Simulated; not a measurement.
# AgRh (P-6m2): a series of runs

The runs below take AgRh through single point, equation of state, with LDA.

Everything below comes from runs of the program. Logs are shortened: lines on timing, memory, paths and dates and some standing lists are left out, and cuts for length are marked.

## Step 1: Starting point

Symmetry: P-6m2, No. 187, hexagonal system. Conventional cell: a = 2.778 Å, b = 2.778 Å, c = 4.809 Å, α = 90.00°, β = 90.00°, γ = 120.00°. Ag (site symmetry -6m2) has 6 Ag at 2.78 Å and 6 Rh at 2.89 Å as nearest neighbours. Around Rh (site symmetry -6m2) lie 6 Rh at 2.78 Å and 6 Ag at 2.89 Å.

The cell comes from a database or a generator and needn't be the stable form of this composition.

## Step 2: Single point, LDA, 15.10 Å³/atom (volume scaled by 0.94)

The input, input.yaml:

```yaml
crystal:
  lattice:
    - [2.7208868163, 0.0, 0.0]
    - [-1.3604434081, 2.3563571037, 0.0]
    - [0.0, 0.0, 4.7104397215]
  atoms:
    - { symbol: Ag, position: [0.0, 0.0, 0.5] }
    - { symbol: Rh, position: [0.6666666667, 0.3333333333, 0.0] }
hamiltonian:
  xc: lda
  pseudopotentials: { kind: paw }
kpoints:
  mp_grid: { grid: [11, 11, 6] }
scf:
  occupations: { method: fermi_dirac, width: 0.05 }
output:
  forces: true
  stress: true
  eigenvalues: true
  write_density: true
  write_potential: true
  elf: true
  volumetric_format: npy
```

Potentials or basis: built-in PAW.

Launch:

```
$ dft run input.yaml --threads 2 --pin off --max-ram 5632MiB --backend cpu --events-out ev --progress --plain --runs-dir out
```

Standard output:

```text
Warning: RAYON_NUM_THREADS=2 ignored (pool sized by the plan → 2); use --threads N
Engine: dft, aarch64-unknown-linux-gnu
Pseudopotentials: kind: paw
Pseudopotential: Ag, paw, valence charge 19, recommended cutoff 420 eV (normal), Ag.paw
Pseudopotential: Rh, paw, valence charge 17, recommended cutoff 420 eV (normal), Rh.paw
Functional definition: SPW92
  exchange = slater_x
  correlation = pw_c
Crystal: 2 atoms, lattice volume = 30.200 Å³
Basis set: ecut = 420 eV, 597 PW (Γ)
Bands: 22, of which v1, the nominal top of the filled ones, is band 18 counted from 1 (17 counted from 0)
Symmetry: 12 space group operations
Space group: P-6m2 (ITA 187), of the structure as read, at distance tolerance 3.1e-5 Å
k-points: 64 of 726 (time reversal used)
Non-local potential: Ag, projectors of the file, l = 0: 3, l = 1: 2, l = 2: 2, l = 3: 1
Non-local potential: Rh, projectors of the file, l = 0: 3, l = 1: 2, l = 2: 2, l = 3: 1
PAW form: soft (Blöchl's): semilocal exchange-correlation on the pseudo side does not see the compensation charge
PAW frozen core: Ag, regenerated for the run's functional, and the local potential with it (the file was generated under x = pbe(κ = 0.804, μ = 0.2195149727645171), c = pbe(β = 0.06672455060314922))
PAW frozen core: Rh, regenerated for the run's functional, and the local potential with it (the file was generated under x = pbe(κ = 0.804, μ = 0.2195149727645171), c = pbe(β = 0.06672455060314922))
PAW one-centre angular grid: Ag, 590 points (default); XC on 64 Gauss nodes
PAW one-centre angular grid: Rh, 590 points (default); XC on 64 Gauss nodes
Initial density: superposition of atomic densities (neutral atoms: chi_scale 0, normalization atom), corrected by the library's trained network
Initial wavefunctions: pseudopotential atomic-orbital guess
Functional: x = slater, c = lda
SCF iter   1: F=—  HF=-13736.250428 eV  |F-HF|=—  |Δ(HF+E_count)|=         —  Δρ=1.71e-2  dr2=5.04e-2  ethr=1.77e-3  ⟨swp⟩=5.0  Hψ=5441  notcnv=0
preconditioner: auto → Kerker (q_TF=auto, 2.809 Å⁻¹)  [metal: Δε(μ)=0.050 eV  Ē_g=9.521 eV  σ=0.050 eV  W_gap=0.24  n_scr=10 (ndim 8)  ℏωp=30.2 eV  f_vac=0.000  D(μ)=2.69/eV (n_scr^D=36)]
SCF iter   2: F=—  HF=-13736.239611 eV  |F-HF|=—  |Δ(HF+E_count)|=   1.08e-2  Δρ=6.88e-3  dr2=6.08e-3  ethr=1.40e-4  ⟨swp⟩=2.7  Hψ=2600  notcnv=0
SCF iter   3: F=—  HF=-13736.237604 eV  |F-HF|=—  |Δ(HF+E_count)|=   2.01e-3  Δρ=1.85e-3  dr2=7.99e-4  ethr=1.69e-5  ⟨swp⟩=2.4  Hψ=1838  notcnv=0
SCF iter   4: F=—  HF=-13736.237384 eV  |F-HF|=—  |Δ(HF+E_count)|=   2.20e-4  Δρ=4.97e-4  dr2=1.16e-4  ethr=2.22e-6  ⟨swp⟩=1.2  Hψ=1552  notcnv=0
SCF iter   5: F=—  HF=-13736.237352 eV  |F-HF|=—  |Δ(HF+E_count)|=   3.19e-5  Δρ=3.00e-4  dr2=5.74e-5  ethr=3.21e-7  ⟨swp⟩=2.0  Hψ=2021  notcnv=0
SCF iter   6: F=—  HF=-13736.237331 eV  |F-HF|=—  |Δ(HF+E_count)|=   2.09e-5  Δρ=9.28e-5  dr2=1.42e-6  ethr=1.60e-7  ⟨swp⟩=1.4  Hψ=1576  notcnv=0
SCF iter   7: F=-13736.237331 eV  HF=-13736.237331 eV  |F-HF|=2.89e-8  |Δ(HF+E_count)|=   3.22e-7  Δρ=1.57e-5  dr2=4.70e-8  ethr=2.78e-10  ⟨swp⟩=6.3  Hψ=9450  notcnv=0
SCF 1 converged in 7 iterations: F = -13736.237331 eV  dr2 = 4.70e-8
SCF converged after 7 iterations
Free energy (F): -13736.237331 eV
Harris-Foulkes:  -13736.237331 eV  (|F-HF|=2.89e-8)
Internal energy: -13736.213407 eV  (E = F + TS)
E sigma→0 (E₀):  -13736.225369 eV
Entropy (-TS):   -0.023924 eV (-11.962 meV/atom)
Fermi energy:    19.222919 eV
--- Per-component energies (eV) ---
  E_band       = -316.946041
  E_kinetic    = 1101.099263
  E_local      = -3721.082281  (includes V_loc(G=0)·N_el)
  E_nonlocal   = 447.973385
  E_hartree    = 1527.559136
  E_xc         = -404.252996
  E_vxc        = -512.707956  (∫ρ·V_xc dr)
  E_paw        = -7234.273798  (= ΣΔE_a)
  E_vpaw       = -687.341470  (= ΣTr[D̂ρ^β])
  E_aug_tail   = 0.001029  (compensation charges beyond the density's cutoff)
  E_ewald      = -5454.584434
  E_core_change = 1.347290  (= ΣΔE_core)
  E_smearing   = -0.023924  (= −TS)
  E_closure    = 0.000000  (closes the sum)
  Σ components = -13736.237331   (vs F -13736.237331, Δ=0.00e0)
--- Forces (eV/Å), atoms counted from 1 ---
  atom   1  Ag     0.00000000    -0.00000000     0.00000000
  atom   2  Rh    -0.00000000    -0.00000000     0.00000000
  max |Σ_I F_I| component: 2.78e-17 eV/Å
--- Stress (GPa, compression-positive) ---
       -5.997569       0.000000       0.000000
        0.000000      -5.997569       0.000000
        0.000000       0.000000      -7.287579
  P = ⅓ Tr σ = -6.4276 GPa (-64.276 kbar)
--- Band table (eV; the first three rows and the last of 64) ---
  k-point 0: bands = ["-72.2696", "-58.6310", "-35.8041", "-35.6932", "-35.6932", "-26.4386", "-26.3781", "-26.3781", "11.5195", "13.0915", "14.7745", "14.7745", "15.6986", "16.0775", "16.0775", "17.2515", "17.2515", "19.2105", "19.3693", "19.3693", "24.9285", "35.8649"]
  k-point 1: bands = ["-72.2696", "-58.6310", "-35.8036", "-35.6932", "-35.6932", "-26.4398", "-26.3781", "-26.3781", "11.7218", "13.1472", "14.7632", "14.7632", "15.6127", "16.0481", "16.0481", "17.3123", "17.3123", "18.3239", "19.3611", "19.3611", "26.1943", "35.2394"]
  k-point 2: bands = ["-72.2696", "-58.6311", "-35.8027", "-35.6932", "-35.6932", "-26.4422", "-26.3781", "-26.3781", "12.2041", "13.3428", "14.7425", "14.7425", "15.2945", "15.9901", "15.9901", "16.9738", "17.4368", "17.4368", "19.3386", "19.3386", "28.7873", "34.0760"]
  k-point 63: bands = ["-72.2392", "-58.5583", "-35.8923", "-35.8440", "-35.7675", "-26.7732", "-26.6769", "-26.3630", "13.9194", "14.2355", "14.5451", "14.5810", "15.0671", "16.5520", "17.1119", "17.6247", "18.0703", "19.2792", "24.2672", "25.8085", "26.6989", "27.9478"]
```

Wall time 3 s (2 threads of Arm Neoverse V1, shared host); peak memory 0.33 GiB.

Results:

| Quantity | Value |
| --- | --- |
| Free energy | -13736.2373 eV |
| Pressure | -6.4 GPa |
| Band gap on the k mesh | none (metal or under the smearing width) |

Caveat: the PAW data sets come from PBE, with cores solved anew for the run's functional, which leaves a small shift of forces and pressure.

## Step 3: Single point, LDA, 15.42 Å³/atom (volume scaled by 0.96)

The input, input.yaml:

```yaml
crystal:
  lattice:
    - [2.7400486223, 0.0, 0.0]
    - [-1.3700243112, 2.3729517146, 0.0]
    - [0.0, 0.0, 4.7436129252]
  atoms:
    - { symbol: Ag, position: [0.0, 0.0, 0.5] }
    - { symbol: Rh, position: [0.6666666667, 0.3333333333, 0.0] }
hamiltonian:
  xc: lda
  pseudopotentials: { kind: paw }
kpoints:
  mp_grid: { grid: [11, 11, 6] }
scf:
  occupations: { method: fermi_dirac, width: 0.05 }
output:
  forces: true
  stress: true
  eigenvalues: true
```

Potentials or basis: built-in PAW.

Launch:

```
$ dft run input.yaml --threads 2 --pin off --max-ram 5632MiB --backend cpu --events-out ev --progress --plain --runs-dir out
```

It took 2.1 s on 2 threads of Arm Neoverse V1, shared host; peak memory 0.33 GiB.

Results (log left out):

```yaml
Free_energy: -13736.2044 eV
Pressure: -9.9 GPa
Band_gap_on_the_k_mesh: none (metal or under the smearing width)
```

Caveat: the PAW data sets come from PBE, with cores solved anew for the run's functional, which leaves a small shift of forces and pressure.

## Step 4: Single point, LDA, 15.74 Å³/atom (volume scaled by 0.98)

input.yaml: that of step 3 with these lines changed.

```diff
@@ -2,5 +2,5 @@
   lattice:
-    - [2.7400486223, 0.0, 0.0]
-    - [-1.3700243112, 2.3729517146, 0.0]
-    - [0.0, 0.0, 4.7436129252]
+    - [2.7589461066, 0.0, 0.0]
+    - [-1.3794730533, 2.389317416, 0.0]
+    - [0.0, 0.0, 4.7763285309]
   atoms:
```

Launch:

```
$ dft run input.yaml --threads 2 --pin off --max-ram 5632MiB --backend cpu --events-out ev --progress --plain --runs-dir out
```

Wall time 2.3 s (2 threads of Arm Neoverse V1, shared host); peak memory 0.33 GiB.

The run converged. Its results:

```yaml
Free_energy: -13736.1583 eV
Pressure: -13.0 GPa
Band_gap_on_the_k_mesh: none (metal or under the smearing width)
```

Caveat: the PAW data sets come from PBE, with cores solved anew for the run's functional, which leaves a small shift of forces and pressure.

## Step 5: Single point, LDA, 16.06 Å³/atom

input.yaml: that of step 4 with these lines changed.

```diff
@@ -2,5 +2,5 @@
   lattice:
-    - [2.7589461066, 0.0, 0.0]
-    - [-1.3794730533, 2.389317416, 0.0]
-    - [0.0, 0.0, 4.7763285309]
+    - [2.7775881998, 0.0, 0.0]
+    - [-1.3887940999, 2.4054619423, 0.0]
+    - [0.0, 0.0, 4.808602]
   atoms:
@@ -19 +19,5 @@
   eigenvalues: true
+  write_density: true
+  write_potential: true
+  elf: true
+  volumetric_format: npy
```

Launch:

```
$ dft run input.yaml --threads 2 --pin off --max-ram 5632MiB --backend cpu --events-out ev --progress --plain --runs-dir out
```

It took 3.6 s on 2 threads of Arm Neoverse V1, shared host; peak memory 0.34 GiB.

It converged, with:

| Item | Value |
| --- | --- |
| Free energy | -13736.1008 eV |
| Pressure | -15.6 GPa |
| Band gap on the k mesh | none (metal or under the smearing width) |

Caveat: the PAW data sets come from PBE, with cores solved anew for the run's functional, which leaves a small shift of forces and pressure.

## Step 6: Single point, LDA, 16.39 Å³/atom (volume scaled by 1.02)

The input, input.yaml:

```yaml
crystal:
  lattice:
    - [2.7959833597, 0.0, 0.0]
    - [-1.3979916799, 2.4213926181, 0.0]
    - [0.0, 0.0, 4.8404479744]
  atoms:
    - { symbol: Ag, position: [0.0, 0.0, 0.5] }
    - { symbol: Rh, position: [0.6666666667, 0.3333333333, 0.0] }
hamiltonian:
  xc: lda
  pseudopotentials: { kind: paw }
kpoints:
  mp_grid: { grid: [11, 11, 6] }
scf:
  occupations: { method: fermi_dirac, width: 0.05 }
output:
  forces: true
  stress: true
  eigenvalues: true
```

Potentials or basis: built-in PAW.

Launch:

```
$ dft run input.yaml --threads 2 --pin off --max-ram 5632MiB --backend cpu --events-out ev --progress --plain --runs-dir out
```

Run time: 2.5 s. Hardware: 2 threads of Arm Neoverse V1, shared host; peak memory 0.33 GiB.

It converged, with:

```
Free energy            : -13736.0336 eV
Pressure               : -17.9 GPa
Band gap on the k mesh : none (metal or under the smearing width)
```

Caveat: the PAW data sets come from PBE, with cores solved anew for the run's functional, which leaves a small shift of forces and pressure.

## Step 7: Single point, LDA, 16.71 Å³/atom (volume scaled by 1.04)

input.yaml: that of step 6 with these lines changed.

```diff
@@ -2,5 +2,5 @@
   lattice:
-    - [2.7959833597, 0.0, 0.0]
-    - [-1.3979916799, 2.4213926181, 0.0]
-    - [0.0, 0.0, 4.8404479744]
+    - [2.8141396046, 0.0, 0.0]
+    - [-1.4070698023, 2.4371163874, 0.0]
+    - [0.0, 0.0, 4.8718803355]
   atoms:
```

Launch:

```
$ dft run input.yaml --threads 2 --pin off --max-ram 5632MiB --backend cpu --events-out ev --progress --plain --runs-dir out
```

It took 2.9 s on 2 threads of Arm Neoverse V1, shared host; peak memory 0.33 GiB.

It converged, with:

```
Free energy            : -13735.9579 eV
Pressure               : -19.8 GPa
Band gap on the k mesh : none (metal or under the smearing width)
```

Caveat: the PAW data sets come from PBE, with cores solved anew for the run's functional, which leaves a small shift of forces and pressure.

## Step 8: Single point, LDA, 17.03 Å³/atom (volume scaled by 1.06)

input.yaml: that of step 7 with these lines changed.

```diff
@@ -2,5 +2,5 @@
   lattice:
-    - [2.8141396046, 0.0, 0.0]
-    - [-1.4070698023, 2.4371163874, 0.0]
-    - [0.0, 0.0, 4.8718803355]
+    - [2.8320645439, 0.0, 0.0]
+    - [-1.416032272, 2.4526398402, 0.0]
+    - [0.0, 0.0, 4.9029122571]
   atoms:
```

Launch:

```
$ dft run input.yaml --threads 2 --pin off --max-ram 5632MiB --backend cpu --events-out ev --progress --plain --runs-dir out
```

Run time: 2.7 s. Hardware: 2 threads of Arm Neoverse V1, shared host; peak memory 0.33 GiB.

It converged, with:

| Property | Result |
| --- | --- |
| Free energy | -13735.8749 eV |
| Pressure | -21.5 GPa |
| Band gap on the k mesh | none (metal or under the smearing width) |

Caveat: the PAW data sets come from PBE, with cores solved anew for the run's functional, which leaves a small shift of forces and pressure.

## Step 9: Equation of state, LDA

Potentials or basis: built-in PAW.

This step only gathers the single runs of the series.

What came out:

```
Equilibrium volume                        : 14.61 Å³/atom (rough: see the caveat)
Bulk modulus at fixed shape and positions : 213 GPa (rough)
```

Energy against volume, from the lowest point:
```
volume (Å³/atom)  energy (meV/atom)
          15.100               0.00
          15.421              16.48
          15.743              39.53
          16.064              68.25
          16.385             101.87
          16.707             139.73
          17.028             181.22
```

Caveat: the minimum lies near or beyond the end of the volumes run; the cell was scaled at fixed shape and fractional positions, which overstates the stiffness of a crystal with free parameters, most of all of layers and chains.
